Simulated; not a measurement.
Program: an electronic-structure code.

Input:

```yaml
crystal:
  lattice:
    - [8.963846, 0.0, 0.0]
    - [3.613017, 8.203454, 0.0]
    - [0.0, 0.0, 20.855512]
  atoms:
    - { symbol: Ba, position: [0.0, 0.0, 0.047949] }
    - { symbol: Ti, position: [0.268469, 0.6018023, 0.0669338] }
    - { symbol: O, position: [0.2813433, 0.7783766, 0.1110783] }
    - { symbol: O, position: [0.7826054, 0.2796388, 0.1133138] }
    - { symbol: O, position: [0.4920702, 0.4980035, 0.0494016] }
    - { symbol: Ba, position: [0.5236361, 0.1903028, 0.0898119] }
    - { symbol: Ti, position: [0.7921051, 0.7921051, 0.1087968] }
    - { symbol: O, position: [0.8049794, 0.9686794, 0.1529413] }
    - { symbol: O, position: [0.3062416, 0.4699416, 0.1551768] }
    - { symbol: O, position: [0.0157063, 0.6883063, 0.0912646] }
    - { symbol: Ba, position: [0.0472722, 0.3806056, 0.1316749] }
    - { symbol: Ti, position: [0.3157412, 0.9824079, 0.1506598] }
    - { symbol: O, position: [0.7577072, 0.5880738, 0.0692153] }
    - { symbol: O, position: [0.2589693, 0.089336, 0.0714508] }
    - { symbol: O, position: [0.5393424, 0.8786091, 0.1331275] }
    - { symbol: Ba, position: [0.5709084, 0.5709084, 0.1735379] }
    - { symbol: Ti, position: [0.8393773, 0.1727107, 0.1925227] }
    - { symbol: O, position: [0.8522516, 0.349285, 0.2366672] }
    - { symbol: O, position: [0.3535138, 0.8505471, 0.2389027] }
    - { symbol: O, position: [0.0629785, 0.0689119, 0.1749905] }
    - { symbol: Ba, position: [0.0945445, 0.7612112, 0.2154008] }
    - { symbol: Ti, position: [0.3630135, 0.3630135, 0.2343857] }
    - { symbol: O, position: [0.3758878, 0.5395878, 0.2785302] }
    - { symbol: O, position: [0.8771499, 0.0408499, 0.2807657] }
    - { symbol: O, position: [0.5866147, 0.2592147, 0.2168535] }
    - { symbol: Ba, position: [0.6181806, 0.9515139, 0.2572638] }
    - { symbol: Ti, position: [0.8866496, 0.5533163, 0.2762487] }
    - { symbol: O, position: [0.3286155, 0.1589822, 0.1948043] }
    - { symbol: O, position: [0.8298777, 0.6602444, 0.1970397] }
    - { symbol: O, position: [0.1102508, 0.4495175, 0.2587164] }
    - { symbol: Zr, position: [0.0415074, 0.0595984, 0.5888277] }
    - { symbol: Cl, position: [-0.0511687, -0.1330226, 0.5516245] }
    - { symbol: Cl, position: [0.3052456, -0.0052315, 0.5516245] }
    - { symbol: Cl, position: [-0.1296529, 0.3168451, 0.5516245] }
    - { symbol: Cl, position: [0.0415074, 0.0595984, 0.7005487] }
basis:
  ecutwfc: 420.0
kpoints:
  mp_grid: { grid: [1, 1, 1] }
hamiltonian:
  xc: pbe
  pseudopotentials: { kind: paw, paw: { folder: soft_1 } }
scf:
  occupations: { method: fermi_dirac, width: 0.02 }
  lower_state_search: "off"
  max_iter: 62
md:
  timestep: -0.5
  n_steps: 25
  ensemble: nve
  initial_velocities: zero
  seed: 978624
  initial_site_velocities:
    - { site: 30, velocity: [0.018498, 0.0, -0.022044] }
    - { site: 31, velocity: [0.018498, 0.0, -0.022044] }
    - { site: 32, velocity: [0.018498, 0.0, -0.022044] }
    - { site: 33, velocity: [0.018498, 0.0, -0.022044] }
    - { site: 34, velocity: [0.018498, 0.0, -0.022044] }
  constraints: [{ sites: [0, 1, 4, 12, 13] }]
```

Launched with:

```bash
$ dft run input.yaml --threads 4 --pin off --max-ram 10240MiB --backend cpu --events-out ev --progress --plain --runs-dir out
```

**Question.** What does the program answer?

**Answer.** The program refused the input.

```
Error: invalid value for `md.timestep`: must be finite and > 0; got -0.5 fs
```

The PBE dynamics run behind this (35 atoms in its input) lasted 0.02 s of wall time on 4 threads of Arm Neoverse V2. The host was shared, and the program was a development build.
